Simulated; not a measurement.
**LaSb: Wannier functions and tight-binding models**

Where do the localised orbitals of LaSb sit, how far are they spread, and how do the settings change that? Plan: PBE, anion s p, 4×4×4; PBE, anion s p, 6×6×6; PBE, anion p, 4×4×4; PBE, metal d and anion p, 4×4×4; PBE, metal d and anion p, disentangled, 4×4×4; PBE, metal d, 4×4×4; r2SCAN, anion s p, 4×4×4; r2SCAN, metal d, 4×4×4 (level, trial orbitals, Wannier mesh).

Method: plane waves, PAW.

3 further runs of the same task are left out: 3 that didn't finish. Runs told in other sessions of the task aren't counted.

### 1 The system as given

The structure is cubic, space group Fm-3m (No. 225). The conventional cell has a = 6.563 Å, b = 6.563 Å, c = 6.563 Å, α = 90.00°, β = 90.00°, γ = 90.00°. La (site symmetry m-3m) is surrounded by 6 Sb at 3.28 Å. Around Sb (site symmetry m-3m) lie 6 La at 3.28 Å.

Structure file:

```cif
data_structure
_symmetry_space_group_name_H-M 'P 1'
_symmetry_Int_Tables_number 1
_cell_length_a 4.6406
_cell_length_b 4.6406
_cell_length_c 4.6406
_cell_angle_alpha 60.000
_cell_angle_beta 60.000
_cell_angle_gamma 60.000
_cell_volume 70.66
loop_
_atom_site_label
_atom_site_type_symbol
_atom_site_fract_x
_atom_site_fract_y
_atom_site_fract_z
_atom_site_occupancy
La1 La 0.00000 0.00000 0.00000 1
Sb1 Sb 0.50000 0.50000 0.50000 1
```

The cell was relaxed beforehand with r2SCAN; those runs aren't shown. No run includes spin-orbit coupling, which matters for La, Sb.

### 2 PBE, anion s p, 4×4×4

File input.yaml:

```yaml
crystal:
  lattice:
    - [0.0, 3.2813849985, 3.2813849985]
    - [3.2813849985, 0.0, 3.2813849985]
    - [3.2813849985, 3.2813849985, 0.0]
  atoms:
    - { symbol: La, position: [0.0, 0.0, 0.0] }
    - { symbol: Sb, position: [0.5, 0.5, 0.5] }
kpoints:
  mp_grid: { grid: [6, 6, 6] }
  band_path:
    path:
      - [[0.0, 0.0, 0.0], [0.5, 4.658434199548e-35, 0.5], [0.625, 0.25, 0.625]]
      - [[0.375, 0.375, 0.75], [0.0, 0.0, 0.0], [0.5, 0.5, 0.5], [0.5, 0.25, 0.75], [0.5, 4.658434199548e-35, 0.5]]
    npoints: 10
hamiltonian:
  xc: pbe
scf:
  occupations: { method: fermi_dirac, width: 0.02 }
  n_extra_bands: 6
output:
  forces: false
  stress: false
  eigenvalues: true
  wannier:
    kmesh: [4, 4, 4]
    projections: [{ species: Sb, l: s, shell: 5 }, { species: Sb, l: p, shell: 5 }]
    minimise: true
    write_hr: true
    conv_tol: 1.0e-08
    max_iter: 3000
  write_density: true
  write_potential: true
  elf: true
  volumetric_format: npy
```

On the command line:

```
$ dft run input.yaml --threads 4 --pin off --max-ram 3686MiB --backend cpu --events-out ev --progress --plain --runs-dir out
```

Standard output:

```text
Warning: RAYON_NUM_THREADS=4 ignored (pool sized by the plan → 4); use --threads N
La: projections on atomic orbitals take those of the free atom [Kr 4d10] 4f0 5s2 5p6 5d1 6s2, of charge +0.00 (hamiltonian.pseudopotentials.projection_atoms); the dataset's partial waves leave at most 1.9e-5 of an orbital's norm unspanned inside its sphere
scf.n_extra_bands = 6 over 13 filled bands (N_el = 26.0): the run solves 19 bands
Engine: dft, aarch64-unknown-linux-gnu
Pseudopotentials: kind: paw
Pseudopotential: La, paw, valence charge 11, recommended cutoff 420 eV (normal), La.paw
Pseudopotential: Sb, paw, valence charge 15, recommended cutoff 420 eV (normal), Sb.paw
Functional definition: PBE
  parameter kappa = 0.804
  parameter beta = 0.06672455060314922
  exchange = pbe_x(kappa = kappa, mu = beta*pi^2/3)
  correlation = pbe_c(beta = beta)
Crystal: 2 atoms, lattice volume = 70.665 Å³
Basis set: ecut = 420 eV, 1411 PW (Γ)
Bands: 19, of which v1, the nominal top of the filled ones, is band 13 counted from 1 (12 counted from 0)
Symmetry: 48 space group operations
Space group: Fm-3m (ITA 225), of the structure as read, at distance tolerance 4.1e-5 Å
k-points: 16 of 216
Non-local potential: La, projectors of the file, l = 0: 3, l = 1: 2, l = 2: 2, l = 3: 3
Non-local potential: Sb, projectors of the file, l = 0: 2, l = 1: 2, l = 2: 2, l = 3: 2
PAW form: soft (Blöchl's): semilocal exchange-correlation on the pseudo side does not see the compensation charge
PAW one-centre angular grid: La, 590 points (default); XC on 64 Gauss nodes
PAW one-centre angular grid: Sb, 590 points (default); XC on 64 Gauss nodes
Initial density: superposition of atomic densities (neutral atoms: chi_scale 0, normalization atom), corrected by the library's trained network
Initial wavefunctions: pseudopotential atomic-orbital guess
Functional: x = pbe(κ = 0.804, μ = 0.2195149727645171), c = pbe(β = 0.06672455060314922)
SCF iter   1: F=—  HF=-12737.132297 eV  |F-HF|=—  |Δ(HF+E_count)|=         —  Δρ=1.30e-3  dr2=2.62e-3  ethr=1.77e-3  ⟨swp⟩=6.0  Hψ=1399  notcnv=0
preconditioner: auto → none  [insulator: Δε(μ)=0.257 eV  Ē_g=10.686 eV  σ=0.020 eV  W_gap=1.00  n_scr=14 (ndim 8)  ℏωp=16.5 eV  f_vac=0.000  D(μ)=0.01/eV (n_scr^D=0)  ε∞_Penn≈3.4]
SCF iter   2: F=—  HF=-12737.131282 eV  |F-HF|=—  |Δ(HF+E_count)|=   1.02e-3  Δρ=9.76e-4  dr2=1.28e-3  ethr=1.01e-5  ⟨swp⟩=3.0  Hψ=787  notcnv=0  defer=21
SCF iter   3: F=—  HF=-12737.130912 eV  |F-HF|=—  |Δ(HF+E_count)|=   3.70e-4  Δρ=3.63e-4  dr2=4.92e-5  ethr=4.91e-6  ⟨swp⟩=2.9  Hψ=545  notcnv=0  defer=21
SCF iter   4: F=—  HF=-12737.131011 eV  |F-HF|=—  |Δ(HF+E_count)|=   9.87e-5  Δρ=2.93e-4  dr2=7.84e-5  ethr=1.89e-7  ⟨swp⟩=2.9  Hψ=617  notcnv=0  defer=21
SCF iter   5: F=—  HF=-12737.130980 eV  |F-HF|=—  |Δ(HF+E_count)|=   3.09e-5  Δρ=7.81e-5  dr2=6.07e-6  ethr=1.89e-7  ⟨swp⟩=2.0  Hψ=472  notcnv=0  defer=21
SCF iter   6: F=—  HF=-12737.130978 eV  |F-HF|=—  |Δ(HF+E_count)|=   2.09e-6  Δρ=2.69e-5  dr2=5.04e-7  ethr=2.33e-8  ⟨swp⟩=2.5  Hψ=445  notcnv=0  defer=21
SCF iter   7: F=-12737.130977 eV  HF=-12737.130978 eV  |F-HF|=5.27e-8  |Δ(HF+E_count)|=   1.87e-7  Δρ=8.05e-6  dr2=5.55e-8  ethr=3.85e-10  ⟨swp⟩=6.1  Hψ=1065  notcnv=0
SCF 1 converged in 7 iterations: F = -12737.130977 eV  dr2 = 5.55e-8
NSCF: frozen V_eff on 62 k-points
NSCF: frozen V_eff on 11 k-points
the Wannier pass solved 11 of the 64 points of its mesh, and has the states at the others by symmetry: states obtained by the crystal's operations at points that were solved too leave a residual of 3.48e-13 eV (read by the count's bands and the next), within 6.67e-6 eV
SCF converged after 7 iterations
Free energy (F): -12737.130977 eV
Harris-Foulkes:  -12737.130978 eV  (|F-HF|=5.27e-8)
Internal energy: -12737.130944 eV  (E = F + TS)
E sigma→0 (E₀):  -12737.130961 eV
Entropy (-TS):   -0.000034 eV (-0.017 meV/atom)
Fermi energy:    9.193754 eV
--- Per-component energies (eV) ---
  E_band       = -223.954410
  E_kinetic    = 398.196610
  E_local      = -2100.476267  (includes V_loc(G=0)·N_el)
  E_nonlocal   = 459.052247
  E_hartree    = 912.036590
  E_xc         = -277.437049
  E_vxc        = -243.413067  (∫ρ·V_xc dr)
  E_paw        = -9993.631852  (= ΣΔE_a)
  E_vpaw       = -561.375705  (= ΣTr[D̂ρ^β])
  E_aug_tail   = -0.000002  (compensation charges beyond the density's cutoff)
  E_ewald      = -2134.871220
  E_smearing   = -0.000034  (= −TS)
  E_closure    = -0.000000  (closes the sum)
  Σ components = -12737.130977   (vs F -12737.130977, Δ=0.00e0)
--- Band table (eV; the first three rows and the last of 16) ---
  k-point 0: bands = ["-23.3864", "-18.3859", "-18.3859", "-18.3605", "-18.3605", "-18.3605", "-6.9955", "-6.9955", "-6.9955", "0.3895", "9.4222", "9.4222", "9.4222", "10.5315", "10.5315", "10.5315", "11.0737", "11.1750", "11.1750"]
  k-point 1: bands = ["-23.3826", "-18.3863", "-18.3863", "-18.3604", "-18.3602", "-18.3602", "-7.0727", "-6.9969", "-6.9969", "0.6540", "8.2616", "8.7336", "8.7336", "10.5696", "10.7849", "10.7849", "11.2552", "11.2850", "11.2850"]
  k-point 2: bands = ["-23.3750", "-18.3871", "-18.3871", "-18.3601", "-18.3595", "-18.3595", "-7.2190", "-6.9996", "-6.9996", "1.2474", "6.7603", "7.9491", "7.9491", "10.7671", "11.0979", "11.0979", "11.3220", "11.3220", "11.3613"]
  k-point 15: bands = ["-23.3690", "-18.3859", "-18.3806", "-18.3605", "-18.3588", "-18.3579", "-7.1765", "-7.1128", "-7.0883", "1.1365", "7.7660", "7.8257", "8.0911", "10.3627", "11.1224", "11.2500", "11.2771", "11.3061", "11.3684"]
Wannier search: line search 1 of at most 3000: gauge-dependent spread (as the search counts it) 3.5393888 Å², largest recent change 7.0e-2 Å² and fall left 2.3e-4 Å² against conv_tol 1.0e-8 Å², 0 stops escaped
WARN: <dir> 16 periodic images of 16 elements of H(R) lie 4.88e-4 to 1.95e-3 Å beyond their element's nearest image, near the 9.77e-4 Å window within which an element is shared among its images; whether they share it moves the interpolated H(k) by 2.4e-2 eV (Frobenius norm, root mean square over the Brillouin zone); at the model's own mesh points H(k) does not change
```

Run time: 1.5 s. Hardware: 4 threads of Arm Neoverse V1, shared host; peak memory 0.35 GiB.

wannier.win, as written (k points left out):

```
! dft wannier90 interface
! projections by site (counted from 0) and shell: 1 5S, 1 5P
! states of the run's bands (counted from 1): 10-13
! their least projectability: 0.7565
num_bands = 4
num_wann  = 4
num_iter  = 2000
conv_tol = 1e-8
conv_window = 5
guiding_centres = true
write_hr = true

begin unit_cell_cart
Ang
  0.0  3.2813849985  3.2813849985
  3.2813849985  0.0  3.2813849985
  3.2813849985  3.2813849985  0.0
end unit_cell_cart

begin atoms_frac
La  0.0  0.0  0.0
Sb  0.5  0.5  0.5
end atoms_frac

mp_grid = 4 4 4
```

wannier.win names the bands that the functions span: 10-13 (counted from 1; 13 are filled by count, though the bands overlap).

The head of wannier.spreads.toml:

```toml
omega_i_ang2 = 11.18740996873401
omega_d_ang2 = 0.006173977973652614
omega_od_ang2 = 2.0471075007694064
omega_total_ang2 = 13.240691447477069
least_projectability = 0.7565007971023975
b_vectors_match_mmn = true
n_iter = 54
converged = true
rejected_fitted_steps = 0
```

The functions (centres in Å, on-site energies from the highest level of the last filled band):

```
n      x      y      z  spread (Å²)  on-site (eV)  nearest atoms  distance (Å)
1  2.866  3.697  3.697        3.310        -3.282            Sb2          0.72
2  3.697  3.696  2.866        3.310        -3.282            Sb2          0.72
3  2.866  2.866  2.866        3.310        -3.282            Sb2          0.72
4  3.696  2.866  3.697        3.310        -3.282            Sb2          0.72
```

The largest hoppings ⟨m, 0|H|n, R⟩, one of each Hermitian pair (signs follow the phases of the functions):

```
m  n       R  distance (Å)  t (eV)
1  2   0 0 0          1.17   1.643
1  3   0 0 0          1.17   1.643
1  4   0 0 0          1.17   1.643
2  3   0 0 0          1.17  -1.643
2  4   0 0 0          1.17  -1.643
3  4   0 0 0          1.17  -1.643
4  2  0 1 -1          3.47  -0.186
1  4  1 -1 0          3.47   0.186
```

Interpolated bands at the corners of the path, eV from the highest level of the last filled band:

```
point     e1     e2     e3     e4
    Γ  -9.03   0.00   0.00   0.00
    X  -8.48  -1.69  -0.48  -0.48
    U  -8.24  -1.96  -1.69  -1.17
    K  -8.24  -1.96  -1.69  -1.17
    Γ  -9.03   0.00   0.00   0.00
    L  -7.82  -3.32  -1.76  -1.76
    W  -8.22  -1.89  -1.55  -1.55
    X  -8.48  -1.69  -0.48  -0.48
```

Along the path each interpolated band stays within 0.02, 0.15, 0.20, 0.22 eV of the nearest computed level, from the lowest band up.

The maps below are laid out on this run's own conventional cell (a, b, c = 6.563, 6.563, 6.563 Å).

Density in a lattice plane of the grid's cell (edges 6.56 and 6.56 Å, at 0.000 of the third edge), which holds La and Sb.

Values in e/Å³, 12 rows by 12 columns:
```
 1.65  1.39  0.35  0.15  0.33  1.35  4.58  1.35  0.33  0.15  0.35  1.39
 0.61  0.35  0.10  0.08  0.16  0.33  0.47  0.33  0.16  0.08  0.10  0.35
 0.20  0.15  0.08  0.06  0.08  0.15  0.20  0.15  0.08  0.06  0.08  0.15
 0.47  0.33  0.16  0.08  0.10  0.35  0.61  0.35  0.10  0.08  0.16  0.33
 4.58  1.35  0.33  0.15  0.35  1.39  1.65  1.39  0.35  0.15  0.33  1.35
23.16  4.58  0.47  0.20  0.61  1.65  1.36  1.65  0.61  0.20  0.47  4.58
 4.58  1.35  0.33  0.15  0.35  1.39  1.65  1.39  0.35  0.15  0.33  1.35
 0.47  0.33  0.16  0.08  0.10  0.35  0.61  0.35  0.10  0.08  0.16  0.33
 0.20  0.15  0.08  0.06  0.08  0.15  0.20  0.15  0.08  0.06  0.08  0.15
 0.61  0.35  0.10  0.08  0.16  0.33  0.47  0.33  0.16  0.08  0.10  0.35
 1.65  1.39  0.35  0.15  0.33  1.35  4.58  1.35  0.33  0.15  0.35  1.39
 1.36  1.65  0.61  0.20  0.47  4.58 23.16  4.58  0.47  0.20  0.61  1.65
```
Columns run along the first of these edges and rows up along the second, over one cell in 12 and 12 even steps from the bottom left corner. Atoms in the plane (fractional): La at (0.00, 0.00), La at (0.50, 0.50), Sb at (0.00, 0.50), Sb at (0.50, 0.00).

ELF in the same plane.

Values, 12 rows by 12 columns:
```
0.65 0.83 0.45 0.31 0.56 0.28 0.09 0.29 0.56 0.31 0.45 0.83
0.67 0.45 0.09 0.24 0.64 0.56 0.48 0.56 0.64 0.24 0.09 0.45
0.34 0.31 0.24 0.16 0.24 0.31 0.34 0.31 0.24 0.16 0.24 0.31
0.48 0.56 0.64 0.24 0.09 0.45 0.67 0.45 0.09 0.24 0.64 0.56
0.09 0.28 0.56 0.31 0.45 0.83 0.65 0.83 0.45 0.31 0.56 0.29
0.00 0.09 0.48 0.34 0.67 0.65 0.03 0.65 0.67 0.34 0.48 0.09
0.09 0.29 0.56 0.31 0.45 0.83 0.65 0.83 0.45 0.31 0.56 0.28
0.48 0.56 0.64 0.24 0.09 0.45 0.67 0.45 0.09 0.24 0.64 0.56
0.34 0.31 0.24 0.16 0.24 0.31 0.34 0.31 0.24 0.16 0.24 0.31
0.67 0.45 0.09 0.24 0.64 0.56 0.48 0.56 0.64 0.24 0.09 0.45
0.65 0.83 0.45 0.31 0.56 0.29 0.09 0.28 0.56 0.31 0.45 0.83
0.03 0.65 0.67 0.34 0.48 0.09 0.00 0.09 0.48 0.34 0.67 0.65
```
Columns run along the first of these edges and rows up along the second, over one cell in 12 and 12 even steps from the bottom left corner. Atoms in the plane (fractional): La at (0.00, 0.00), La at (0.50, 0.50), Sb at (0.00, 0.50), Sb at (0.50, 0.00).

Both are smooth fields of the valence electrons: close to the nuclei they are not physical.

Maxima of ELF outside the ion cores: 0.67 beside Sb, off the lines to its neighbours, 1.5 Å from Sb.

### 3 PBE, anion s p, 6×6×6

Edit input.yaml of step 2 so:

```diff
@@ -25,3 +25,3 @@
   wannier:
-    kmesh: [4, 4, 4]
+    kmesh: [6, 6, 6]
     projections: [{ species: Sb, l: s, shell: 5 }, { species: Sb, l: p, shell: 5 }]
@@ -31,5 +31 @@
     max_iter: 3000
-  write_density: true
-  write_potential: true
-  elf: true
-  volumetric_format: npy
```

On the command line:

```
$ dft run input.yaml --threads 4 --pin off --max-ram 3686MiB --backend cpu --events-out ev --progress --plain --runs-dir out
```

Standard output, cut to the lines that bear on the results:

```text
Warning: RAYON_NUM_THREADS=4 ignored (pool sized by the plan → 4); use --threads N
La: projections on atomic orbitals take those of the free atom [Kr 4d10] 4f0 5s2 5p6 5d1 6s2, of charge +0.00 (hamiltonian.pseudopotentials.projection_atoms); the dataset's partial waves leave at most 1.9e-5 of an orbital's norm unspanned inside its sphere
scf.n_extra_bands = 6 over 13 filled bands (N_el = 26.0): the run solves 19 bands
[...]
Pseudopotentials: kind: paw
Pseudopotential: La, paw, valence charge 11, recommended cutoff 420 eV (normal), La.paw
[...]
  k-point 0: bands = ["-23.3864", "-18.3859", "-18.3859", "-18.3605", "-18.3605", "-18.3605", "-6.9955", "-6.9955", "-6.9955", "0.3895", "9.4222", "9.4222", "9.4222", "10.5315", "10.5315", "10.5315", "11.0737", "11.1750", "11.1750"]
[...]
Wannier search: line search 1 of at most 3000: gauge-dependent spread (as the search counts it) 3.8764063 Å², largest recent change 1.2e-1 Å² and fall left 1.8e-4 Å² against conv_tol 1.0e-8 Å², 0 stops escaped
WARN: <dir> 2 periodic images of 2 elements of H(R) lie 4.88e-4 to 1.95e-3 Å beyond their element's nearest image, near the 9.77e-4 Å window within which an element is shared among its images; whether they share it moves the interpolated H(k) by 1.1e-3 eV (Frobenius norm, root mean square [...]
```

Run time: 1.9 s. Hardware: 4 threads of Arm Neoverse V1, shared host; peak memory 0.37 GiB.

wannier.win names the bands that the functions span: 10-13 (counted from 1; 13 are filled by count, though the bands overlap).

The head of wannier.spreads.toml:

```toml
omega_i_ang2 = 12.947322091380101
omega_d_ang2 = 0.00384697980621781
omega_od_ang2 = 2.2655943912309926
omega_total_ang2 = 15.216763462417312
least_projectability = 0.7450012060996397
b_vectors_match_mmn = true
n_iter = 42
converged = true
rejected_fitted_steps = 0
```

The functions (centres in Å, on-site energies from the highest level of the last filled band):

```
n      x      y      z  spread (Å²)  on-site (eV)  nearest atoms  distance (Å)
1  2.718  2.995  2.991        3.805        -3.283            Sb2          0.69
2  3.277  3.161  3.961        3.804        -3.294            Sb2          0.69
3  3.848  2.996  2.998        3.804        -3.283            Sb2          0.69
4  3.282  3.961  3.162        3.804        -3.294            Sb2          0.69
```

Along the path each interpolated band stays within 0.01, 0.06, 0.12, 0.11 eV of the nearest computed level, from the lowest band up.

[end of part 1 of 4]
